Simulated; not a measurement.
# BGeH₄ (doublet): the correlation ladder at distance Ge1–B2 = 1.777 Å, cc-pVDZ

How much of the correlation energy of BGeH₄ (doublet) does each wave-function method recover here?

Computed with an electronic-structure code, Gaussian basis. Level: cc-pVDZ, core rule «outside noble gas», up to 15 orbitals frozen.

Plan: UHF; CCSD(T) on ROHF; CCSD(T) on UHF; BCCD(T) on ROHF; CISD; CCSDT(Q) on ROHF; CCSDT(Q) on UHF; CASSCF and MRCISD+Q, 3 electrons in 3 orbitals; CASSCF and NEVPT2, 3 electrons in 3 orbitals; CASSCF and MRCISD+Q, 9 electrons in 9 orbitals; CASSCF and NEVPT2, 9 electrons in 9 orbitals.

19 further runs of the same task are left out: 1 for a mislabelled method, 15 that didn't finish, 3 set aside as unsound or not needed.

## Step 1: The system

The geometry derives from a PBE0/def2-TZVP stationary point (not a proven minimum). One bond is set to the value named and the two fragments are kept rigid. No spin-orbit coupling is included. The filled d shell of Ge may be among the frozen orbitals whatever the setting's name suggests; the logs give the count.

6 atoms, charge 0, spin multiplicity 2.

Atoms are counted from 1 here; the program's logs count them from 0.

Bond lengths: Ge1–B2 1.777 Å, Ge1–H3 1.536 Å, Ge1–H4 1.536 Å, B2–H5 1.193 Å, B2–H6 1.193 Å. Angles: B2–Ge1–H3 125.2°, B2–Ge1–H4 125.2°, H3–Ge1–H4 109.7°, Ge1–B2–H5 119.1°, Ge1–B2–H6 119.1°, H5–B2–H6 121.9°.

In the tables R marks a restricted open-shell determinant and U an unrestricted one; 'frontier' is the active space of 9 electrons in 9 orbitals; 'pair' is the active space of 3 electrons in 3 orbitals; energies count from the table's Hartree-Fock row.

## Step 2: UHF

Contents of in.yaml:

```yaml
crystal:
  periodic: [false, false, false]
  atoms:
    - {symbol: Ge, position_ang: [0.000000, 0.000000, 0.253513]}
    - {symbol: B, position_ang: [0.000000, 0.000000, -1.523487]}
    - {symbol: H, position_ang: [0.000000, 1.255258, 1.138160]}
    - {symbol: H, position_ang: [0.000000, -1.255258, 1.138160]}
    - {symbol: H, position_ang: [0.000000, 1.042369, -2.102896]}
    - {symbol: H, position_ang: [0.000000, -1.042369, -2.102896]}
basis:
  gaussian: {orbitals: cc-pVDZ}
magnetization: {spin_polarized: true, initial_magnetization: 1}
hamiltonian: {xc: hf}
output: {orbitals: {seedname: orbitals}}
```

Launch:

```
> dft run in.yaml --threads 1 --pin off --events-out ev --progress --plain --max-ram 2393MiB
```

The log of the run:

```text
Functional definition: HF
  name "HF"
  cite "Fock, Z. Phys. 61, 126 (1930) doi:10.1007/BF01340294"
  parent pbe
  exchange = exact_x
  correlation = 0
630 factors; integrals over basis functions are off by at most 1.1e-3 eV
mean field evaluation 1: about -57204.5575 eV, gradient 1.0e1 eV
mean field evaluation 2: about -57204.5591 eV, gradient 1.0e1 eV
mean field evaluation 4: about -57205.5749 eV, gradient 1.1e0 eV
mean field evaluation 8: about -57205.6061 eV, gradient 3.8e-4 eV
mean field -57205.60605410 eV, -2102.2672471356 hartree, gradient 1.5e-5 eV, S^2 0.758432; 0 other end points of the search recorded, 0 dependent functions left out
reference -57205.60605410 eV, -2102.2672471356 hartree; 21, 20 occupied and 40, 41 virtual orbitals, 630 factors
Total energy: -57205.60605410 eV, -2102.2672471356 hartree
```

It took 1 s on 1 thread of Arm Neoverse V1, shared host.

From the report: ⟨S²⟩ of the determinant 0.758 (pure doublet: 0.75).

## Step 3: CCSD(T) on ROHF

in.yaml: that of step 2 with these lines changed.

```diff
@@ -11,4 +11,4 @@
   gaussian: {orbitals: cc-pVDZ}
-magnetization: {spin_polarized: true, initial_magnetization: 1}
-hamiltonian: {xc: hf}
-output: {orbitals: {seedname: orbitals}}
+magnetization: {spin_polarized: false, initial_magnetization: 1}
+correlation: {method: ccsd_t, electrons: outside_noble_gas}
+output: {forces: true}
```

Launched as before.

The log of the run:

```text
Functional definition: HF
  name "HF"
  cite "Fock, Z. Phys. 61, 126 (1930) doi:10.1007/BF01340294"
  parent pbe
  exchange = exact_x
  correlation = 0
630 factors; integrals over basis functions are off by at most 1.1e-3 eV
mean field evaluation 1: about -57204.5567 eV, gradient 1.4e1 eV
mean field evaluation 2: about -57204.5582 eV, gradient 1.4e1 eV
mean field evaluation 4: about -57205.5235 eV, gradient 1.3e0 eV
mean field evaluation 8: about -57205.5390 eV, gradient 1.0e-3 eV
mean field evaluation 16: about -57205.5369 eV, gradient 1.5e-1 eV
mean field -57205.53899526 eV, -2102.2647827689 hartree, gradient 2.8e-6 eV, S^2 0.750000; 0 other end points of the search recorded, 0 dependent functions left out
mean field evaluation 32: about -57205.4768 eV, gradient 3.1e0 eV
15 core orbitals not correlated: weight in the atoms' cores, before any rotation towards them, 0.999 or more for the frozen orbitals, at most 0.001 for the correlated occupied ones
reference -57205.53899526 eV, -2102.2647827689 hartree; 6, 5 occupied and 40, 41 virtual orbitals, 630 factors
second order -4.67247909 eV of doubles, -0.03788532 eV of singles
cycle   1  -5.47820906 eV  change   -7.7e-1 eV  update   6.2e-2
cycle   2  -5.73412844 eV  change   -2.6e-1 eV  update   2.1e-2
cycle   3  -5.74452555 eV  change   -1.0e-2 eV  update   5.3e-3
cycle   4  -5.74371520 eV  change    8.1e-4 eV  update   2.1e-3
cycle   5  -5.74314816 eV  change    5.7e-4 eV  update   9.7e-4
cycle   6  -5.74312827 eV  change    2.0e-5 eV  update   3.5e-4
cycle   7  -5.74319106 eV  change   -6.3e-5 eV  update   1.1e-4
cycle   8  -5.74320314 eV  change   -1.2e-5 eV  update   3.5e-5
cycle   9  -5.74319475 eV  change    8.4e-6 eV  update   1.1e-5
cycle  10  -5.74319480 eV  change   -4.8e-8 eV  update   4.0e-6
cycle  11  -5.74319467 eV  change    1.3e-7 eV  update   1.4e-6
perturbative correction -0.13693068 eV, -0.0050321097 hartree
the calculation of the forces begins
Total energy: -57211.41912061 eV, -2102.4808733897 hartree
Atom 0 at     0.000000     0.000000     0.253513 Å, force     0.000000     0.000000     5.572771 eV/Å
Atom 1 at     0.000000     0.000000    -1.523487 Å, force     0.000000    -0.000000    -5.168581 eV/Å
Atom 2 at     0.000000     1.255258     1.138160 Å, force    -0.000000     0.122150     0.177604 eV/Å
Atom 3 at     0.000000    -1.255258     1.138160 Å, force     0.000000    -0.122150     0.177604 eV/Å
Atom 4 at     0.000000     1.042369    -2.102896 Å, force    -0.000000     0.257038    -0.379698 eV/Å
Atom 5 at     0.000000    -1.042369    -2.102896 Å, force    -0.000000    -0.257038    -0.379698 eV/Å
Dipole moment:    -0.000000     0.000000     0.225640 e Å
```

Run time: 7.5 s. Hardware: 1 thread of Arm Neoverse V1, shared host.

From the report: correlation -5.8801 eV; T1 0.014; largest double amplitude 0.03.

## Step 4: CCSD(T) on UHF

in.yaml: that of step 3 with these lines changed.

```diff
@@ -11,3 +11,3 @@
   gaussian: {orbitals: cc-pVDZ}
-magnetization: {spin_polarized: false, initial_magnetization: 1}
+magnetization: {spin_polarized: true, initial_magnetization: 1}
 correlation: {method: ccsd_t, electrons: outside_noble_gas}
```

The command is unchanged.

The log of the run:

```text
Functional definition: HF
  name "HF"
  cite "Fock, Z. Phys. 61, 126 (1930) doi:10.1007/BF01340294"
  parent pbe
  exchange = exact_x
  correlation = 0
630 factors; integrals over basis functions are off by at most 1.1e-3 eV
mean field evaluation 1: about -57204.5575 eV, gradient 1.0e1 eV
mean field evaluation 2: about -57204.5591 eV, gradient 1.0e1 eV
mean field evaluation 4: about -57205.5749 eV, gradient 1.1e0 eV
mean field evaluation 8: about -57205.6061 eV, gradient 3.8e-4 eV
mean field evaluation 16: about -57205.6016 eV, gradient 2.4e-1 eV
mean field evaluation 32: about -57200.7242 eV, gradient 1.5e-3 eV
mean field -57205.60605410 eV, -2102.2672471356 hartree, gradient 4.1e-6 eV, S^2 0.758432; 0 other end points of the search recorded, 0 dependent functions left out
15 core orbitals not correlated: weight in the atoms' cores, before any rotation towards them, 0.999 or more for the frozen orbitals, at most 0.001 for the correlated occupied ones
reference -57205.60605410 eV, -2102.2672471356 hartree; 6, 5 occupied and 40, 41 virtual orbitals, 630 factors
second order -4.63534743 eV of doubles, -0.00000000 eV of singles
cycle   1  -5.40572089 eV  change   -7.7e-1 eV  update   6.3e-2
cycle   2  -5.67005599 eV  change   -2.6e-1 eV  update   2.2e-2
cycle   3  -5.68103788 eV  change   -1.1e-2 eV  update   6.1e-3
cycle   4  -5.68011216 eV  change    9.3e-4 eV  update   2.6e-3
cycle   5  -5.67959042 eV  change    5.2e-4 eV  update   1.1e-3
cycle   6  -5.67959567 eV  change   -5.2e-6 eV  update   3.9e-4
cycle   7  -5.67966067 eV  change   -6.5e-5 eV  update   1.2e-4
cycle   8  -5.67967329 eV  change   -1.3e-5 eV  update   4.0e-5
cycle   9  -5.67966143 eV  change    1.2e-5 eV  update   1.3e-5
cycle  10  -5.67966115 eV  change    2.9e-7 eV  update   4.4e-6
cycle  11  -5.67966104 eV  change    1.0e-7 eV  update   1.5e-6
perturbative correction -0.13524620 eV, -0.0049702062 hartree
the calculation of the forces begins
Total energy: -57211.42096134 eV, -2102.4809410353 hartree
Atom 0 at     0.000000     0.000000     0.253513 Å, force    -0.000000     0.000000     5.572564 eV/Å
Atom 1 at     0.000000     0.000000    -1.523487 Å, force     0.000000    -0.000000    -5.167401 eV/Å
Atom 2 at     0.000000     1.255258     1.138160 Å, force    -0.000000     0.122080     0.177301 eV/Å
Atom 3 at     0.000000    -1.255258     1.138160 Å, force     0.000000    -0.122080     0.177301 eV/Å
Atom 4 at     0.000000     1.042369    -2.102896 Å, force    -0.000000     0.256938    -0.379883 eV/Å
Atom 5 at     0.000000    -1.042369    -2.102896 Å, force    -0.000000    -0.256938    -0.379883 eV/Å
Dipole moment:    -0.000000     0.000000     0.225100 e Å
```

Run time: 8 s. Hardware: 1 thread of Arm Neoverse V1, shared host.

From the report: ⟨S²⟩ of the determinant 0.758 (pure doublet: 0.75); correlation -5.8149 eV; T1 0.012; largest double amplitude 0.03.

## Step 5: BCCD(T) on ROHF

in.yaml: that of step 4 with these lines changed.

```diff
@@ -11,4 +11,3 @@
   gaussian: {orbitals: cc-pVDZ}
-magnetization: {spin_polarized: true, initial_magnetization: 1}
-correlation: {method: ccsd_t, electrons: outside_noble_gas}
-output: {forces: true}
+magnetization: {spin_polarized: false, initial_magnetization: 1}
+correlation: {method: bccd_t, electrons: outside_noble_gas}
```

Launched as before.

The log of the run:

```text
Functional definition: HF
  name "HF"
  cite "Fock, Z. Phys. 61, 126 (1930) doi:10.1007/BF01340294"
  parent pbe
  exchange = exact_x
  correlation = 0
630 factors; integrals over basis functions are off by at most 1.1e-3 eV
mean field evaluation 1: about -57204.5567 eV, gradient 1.4e1 eV
mean field evaluation 2: about -57204.5582 eV, gradient 1.4e1 eV
mean field evaluation 4: about -57205.5235 eV, gradient 1.3e0 eV
mean field evaluation 8: about -57205.5390 eV, gradient 1.0e-3 eV
mean field evaluation 16: about -57205.5369 eV, gradient 1.5e-1 eV
mean field -57205.53899526 eV, -2102.2647827689 hartree, gradient 2.8e-6 eV, S^2 0.750000; 0 other end points of the search recorded, 0 dependent functions left out
mean field evaluation 32: about -57205.4768 eV, gradient 3.1e0 eV
15 core orbitals not correlated: weight in the atoms' cores, before any rotation towards them, 0.999 or more for the frozen orbitals, at most 0.001 for the correlated occupied ones
reference -57205.53899526 eV, -2102.2647827689 hartree; 6, 5 occupied and 40, 41 virtual orbitals, 630 factors
second order -4.67247909 eV of doubles, -0.03788532 eV of singles
cycle   1  -5.48918614 eV  change   -7.8e-1 eV  update   6.2e-2
cycle   2  -5.73442996 eV  change   -2.5e-1 eV  update   2.1e-2
cycle   3  -5.74285403 eV  change   -8.4e-3 eV  update   5.7e-3
cycle   4  -5.74094468 eV  change    1.9e-3 eV  update   2.4e-3
cycle   5  -5.73998524 eV  change    9.6e-4 eV  update   1.2e-3
cycle   6  -5.73986858 eV  change    1.2e-4 eV  update   4.1e-4
cycle   7  -5.73996848 eV  change   -1.0e-4 eV  update   1.4e-4
cycle   8  -5.73999605 eV  change   -2.8e-5 eV  update   4.8e-5
cycle   9  -5.73997682 eV  change    1.9e-5 eV  update   1.5e-5
cycle  10  -5.73997734 eV  change   -5.2e-7 eV  update   5.1e-6
perturbative correction -0.14069602 eV, -0.0051704833 hartree
Total energy: -57211.41966862 eV, -2102.4808935287 hartree
```

It took 3.7 s on 1 thread of Arm Neoverse V1, shared host.

From the report: correlation -5.8807 eV; largest double amplitude 0.03.

## Step 6: CISD

in.yaml: that of step 5 with these lines changed.

```diff
@@ -12,2 +12,2 @@
 magnetization: {spin_polarized: false, initial_magnetization: 1}
-correlation: {method: bccd_t, electrons: outside_noble_gas}
+correlation: {active_space: {ras: {orbitals: [5, 1, 40], electrons: 11, max_holes: 2, max_particles: 2}, fixed_orbitals: true}}
```

Launched as before.

The log of the run:

```text
Functional definition: HF
  name "HF"
  cite "Fock, Z. Phys. 61, 126 (1930) doi:10.1007/BF01340294"
  parent pbe
  exchange = exact_x
  correlation = 0
630 factors; integrals over basis functions are off by at most 1.1e-3 eV
mean field evaluation 1: about -57204.5567 eV, gradient 1.4e1 eV
mean field evaluation 2: about -57204.5582 eV, gradient 1.4e1 eV
mean field evaluation 4: about -57205.5235 eV, gradient 1.3e0 eV
mean field evaluation 8: about -57205.5390 eV, gradient 1.0e-3 eV
mean field -57205.53899526 eV, -2102.2647827689 hartree, gradient 2.8e-6 eV, S^2 0.750000; 0 other end points of the search recorded, 0 dependent functions left out
reference -57205.53899526 eV, -2102.2647827689 hartree; 21, 20 occupied and 40, 41 virtual orbitals, 630 factors
state -57210.86341333 eV, -2102.4604515240 hartree
Total energy: -57210.86341333 eV, -2102.4604515240 hartree
```

Run time: 3.6 s. Hardware: 1 thread of Arm Neoverse V1, shared host.

From the report: 30,034 determinants.

## Step 7: CCSDT(Q) on ROHF

in.yaml: that of step 6 with these lines changed.

```diff
@@ -12,2 +12,2 @@
 magnetization: {spin_polarized: false, initial_magnetization: 1}
-correlation: {active_space: {ras: {orbitals: [5, 1, 40], electrons: 11, max_holes: 2, max_particles: 2}, fixed_orbitals: true}}
+correlation: {method: ccsdt_q, electrons: outside_noble_gas}
```

Same command.

The log of the run:

```text
Functional definition: HF
  name "HF"
  cite "Fock, Z. Phys. 61, 126 (1930) doi:10.1007/BF01340294"
  parent pbe
  exchange = exact_x
  correlation = 0
1192 factors; integrals over basis functions are off by at most 2.0e-7 eV
mean field evaluation 1: about -57204.5232 eV, gradient 1.4e1 eV
mean field evaluation 2: about -57204.5567 eV, gradient 1.4e1 eV
mean field evaluation 4: about -57205.5236 eV, gradient 1.3e0 eV
mean field evaluation 8: about -57205.5391 eV, gradient 1.1e-3 eV
mean field evaluation 16: about -57205.5370 eV, gradient 4.3e-1 eV
mean field evaluation 32: about -57200.6761 eV, gradient 4.9e-4 eV
mean field -57205.53910595 eV, -2102.2647868367 hartree, gradient 3.2e-6 eV, S^2 0.750000; 0 other end points of the search recorded, 0 dependent functions left out
15 core orbitals not correlated: weight in the atoms' cores, before any rotation towards them, 0.999 or more for the frozen orbitals, at most 0.001 for the correlated occupied ones
reference -57205.53910595 eV, -2102.2647868367 hartree; 6, 5 occupied and 40, 41 virtual orbitals, 1192 factors
second order -4.67251566 eV of doubles, -0.03788522 eV of singles
cycle   1  -5.47820697 eV  change   -7.7e-1 eV  update   7.0e-2
cycle   2  -5.87354175 eV  change   -4.0e-1 eV  update   2.7e-2
cycle   3  -5.90511580 eV  change   -3.2e-2 eV  update   8.9e-3
cycle   4  -5.90709163 eV  change   -2.0e-3 eV  update   4.0e-3
cycle   5  -5.90706462 eV  change    2.7e-5 eV  update   1.5e-3
cycle   6  -5.90610652 eV  change    9.6e-4 eV  update   7.5e-4
cycle   7  -5.90610303 eV  change    3.5e-6 eV  update   2.7e-4
cycle   8  -5.90632254 eV  change   -2.2e-4 eV  update   1.1e-4
cycle   9  -5.90630825 eV  change    1.4e-5 eV  update   3.7e-5
cycle  10  -5.90626293 eV  change    4.5e-5 eV  update   1.4e-5
cycle  11  -5.90626251 eV  change    4.2e-7 eV  update   6.0e-6
cycle  12  -5.90626692 eV  change   -4.4e-6 eV  update   2.6e-6
cycle  13  -5.90627057 eV  change   -3.7e-6 eV  update   1.0e-6
cycle  14  -5.90627136 eV  change   -8.0e-7 eV  update   4.0e-7
perturbative correction -0.00521394 eV, -0.0001916087 hartree
Total energy: -57211.45059125 eV, -2102.4820299146 hartree
```

Wall time 71 s (1 thread of Arm Neoverse V1, shared host); peak memory 0.95 GiB.

From the report: correlation -5.9115 eV; T1 0.014; largest double amplitude 0.03.

## Step 8: CCSDT(Q) on UHF

in.yaml: that of step 7 with these lines changed.

```diff
@@ -11,3 +11,3 @@
   gaussian: {orbitals: cc-pVDZ}
-magnetization: {spin_polarized: false, initial_magnetization: 1}
+magnetization: {spin_polarized: true, initial_magnetization: 1}
 correlation: {method: ccsdt_q, electrons: outside_noble_gas}
```

The command is unchanged.

The log of the run:

```text
Functional definition: HF
  name "HF"
  cite "Fock, Z. Phys. 61, 126 (1930) doi:10.1007/BF01340294"
  parent pbe
  exchange = exact_x
  correlation = 0
1192 factors; integrals over basis functions are off by at most 2.0e-7 eV
mean field evaluation 1: about -57204.5237 eV, gradient 1.0e1 eV
mean field evaluation 2: about -57204.5577 eV, gradient 1.0e1 eV
mean field evaluation 4: about -57205.5754 eV, gradient 1.1e0 eV
mean field evaluation 8: about -57205.6062 eV, gradient 6.5e-3 eV
mean field evaluation 16: about -57205.5374 eV, gradient 1.1e0 eV
mean field evaluation 32: about -57200.7243 eV, gradient 1.1e-2 eV
mean field -57205.60616462 eV, -2102.2672511973 hartree, gradient 1.7e-6 eV, S^2 0.758432; 0 other end points of the search recorded, 0 dependent functions left out
15 core orbitals not correlated: weight in the atoms' cores, before any rotation towards them, 0.999 or more for the frozen orbitals, at most 0.001 for the correlated occupied ones
reference -57205.60616462 eV, -2102.2672511973 hartree; 6, 5 occupied and 40, 41 virtual orbitals, 1192 factors
second order -4.63538382 eV of doubles, -0.00000000 eV of singles
cycle   1  -5.40571889 eV  change   -7.7e-1 eV  update   7.0e-2
cycle   2  -5.80754684 eV  change   -4.0e-1 eV  update   2.8e-2
cycle   3  -5.84034725 eV  change   -3.3e-2 eV  update   9.6e-3
cycle   4  -5.84239485 eV  change   -2.0e-3 eV  update   4.4e-3
cycle   5  -5.84210955 eV  change    2.9e-4 eV  update   1.7e-3
cycle   6  -5.84108903 eV  change    1.0e-3 eV  update   8.3e-4
cycle   7  -5.84114341 eV  change   -5.4e-5 eV  update   2.8e-4
cycle   8  -5.84136546 eV  change   -2.2e-4 eV  update   1.1e-4
cycle   9  -5.84134742 eV  change    1.8e-5 eV  update   3.9e-5
cycle  10  -5.84130090 eV  change    4.7e-5 eV  update   1.5e-5
cycle  11  -5.84130096 eV  change   -6.2e-8 eV  update   6.6e-6
cycle  12  -5.84130589 eV  change   -4.9e-6 eV  update   2.9e-6
cycle  13  -5.84130996 eV  change   -4.1e-6 eV  update   1.1e-6
cycle  14  -5.84131082 eV  change   -8.7e-7 eV  update   4.4e-7
perturbative correction -0.00525445 eV, -0.0001930977 hartree
Total energy: -57211.45272990 eV, -2102.4821085084 hartree
```

Wall time 60 s (1 thread of Arm Neoverse V1, shared host); peak memory 0.72 GiB.

From the report: ⟨S²⟩ of the determinant 0.758 (pure doublet: 0.75); correlation -5.8466 eV; T1 0.013; largest double amplitude 0.03.

## Step 9: CASSCF and MRCISD+Q, 3 electrons in 3 orbitals

in.yaml: that of step 8 with these lines changed.

```diff
@@ -11,3 +11,3 @@
   gaussian: {orbitals: cc-pVDZ}
-magnetization: {spin_polarized: true, initial_magnetization: 1}
-correlation: {method: ccsdt_q, electrons: outside_noble_gas}
+magnetization: {spin_polarized: false, initial_magnetization: 1}
+correlation: {method: fic_mrcisd_q, electrons: outside_noble_gas, active_space: {window: {electrons: 3, orbitals: 3}}}
```

Same command.

The log of the run:

```text
Functional definition: HF
  name "HF"
  cite "Fock, Z. Phys. 61, 126 (1930) doi:10.1007/BF01340294"
  parent pbe
  exchange = exact_x
  correlation = 0
630 factors; integrals over basis functions are off by at most 1.1e-3 eV
mean field evaluation 1: about -57204.5567 eV, gradient 1.4e1 eV
mean field evaluation 2: about -57204.5582 eV, gradient 1.4e1 eV
mean field evaluation 4: about -57205.5235 eV, gradient 1.3e0 eV
mean field evaluation 8: about -57205.5390 eV, gradient 1.0e-3 eV
mean field -57205.53899526 eV, -2102.2647827689 hartree, gradient 2.8e-6 eV, S^2 0.750000; 0 other end points of the search recorded, 0 dependent functions left out
reference -57205.53899526 eV, -2102.2647827689 hartree; 21, 20 occupied and 40, 41 virtual orbitals, 630 factors
state -57205.93411071 eV, -2102.2793029938 hartree
contracted CI cycle   1: correlation 0.00000000 eV, 0.0000000000 hartree, residual 1.75e1 eV
contracted CI cycle   2: correlation -4.86739321 eV, -0.1788734014 hartree, residual 2.56e0 eV
contracted CI cycle   3: correlation -4.99023551 eV, -0.1833877726 hartree, residual 6.22e-1 eV
contracted CI cycle   4: correlation -4.99740647 eV, -0.1836513003 hartree, residual 1.81e-1 eV
contracted CI cycle   5: correlation -4.99805389 eV, -0.1836750927 hartree, residual 6.02e-2 eV
contracted CI cycle   6: correlation -4.99813051 eV, -0.1836779083 hartree, residual 2.17e-2 eV
contracted CI cycle   7: correlation -4.99814061 eV, -0.1836782794 hartree, residual 8.21e-3 eV
contracted CI cycle   8: correlation -4.99814189 eV, -0.1836783267 hartree, residual 2.64e-3 eV
contracted CI cycle   9: correlation -4.99814202 eV, -0.1836783315 hartree, residual 8.70e-4 eV
state -57205.93411071 eV, -2102.2793029938 hartree; corrected -57211.41494066 eV, -2102.4807197795 hartree
state -57205.77531075 eV, -2102.2734672029 hartree
contracted CI cycle   1: correlation 0.00000000 eV, 0.0000000000 hartree, residual 1.77e1 eV
contracted CI cycle   2: correlation -4.94757579 eV, -0.1818200567 hartree, residual 2.97e0 eV
contracted CI cycle   3: correlation -5.10922321 eV, -0.1877604897 hartree, residual 7.99e-1 eV
contracted CI cycle   4: correlation -5.12146269 eV, -0.1882102823 hartree, residual 2.30e-1 eV
contracted CI cycle   5: correlation -5.12249612 eV, -0.1882482604 hartree, residual 6.74e-2 eV
contracted CI cycle   6: correlation -5.12258396 eV, -0.1882514885 hartree, residual 1.97e-2 eV
contracted CI cycle   7: correlation -5.12259114 eV, -0.1882517522 hartree, residual 6.51e-3 eV
contracted CI cycle   8: correlation -5.12259188 eV, -0.1882517794 hartree, residual 2.06e-3 eV
contracted CI cycle   9: correlation -5.12259196 eV, -0.1882517823 hartree, residual 6.11e-4 eV
state -57205.77531075 eV, -2102.2734672029 hartree; corrected -57211.41135952 eV, -2102.4805881750 hartree
state -57205.93411071 eV, -2102.2793029938 hartree; corrected -57211.41494066 eV, -2102.4807197795 hartree
Total energy: -57211.41494066 eV, -2102.4807197795 hartree
```

It took 5.5 s on 1 thread of Arm Neoverse V1, shared host.

From the report: 5 determinants; active occupations 1.98, 1.00, 0.02.

(Part 1 of 2 ends here.)
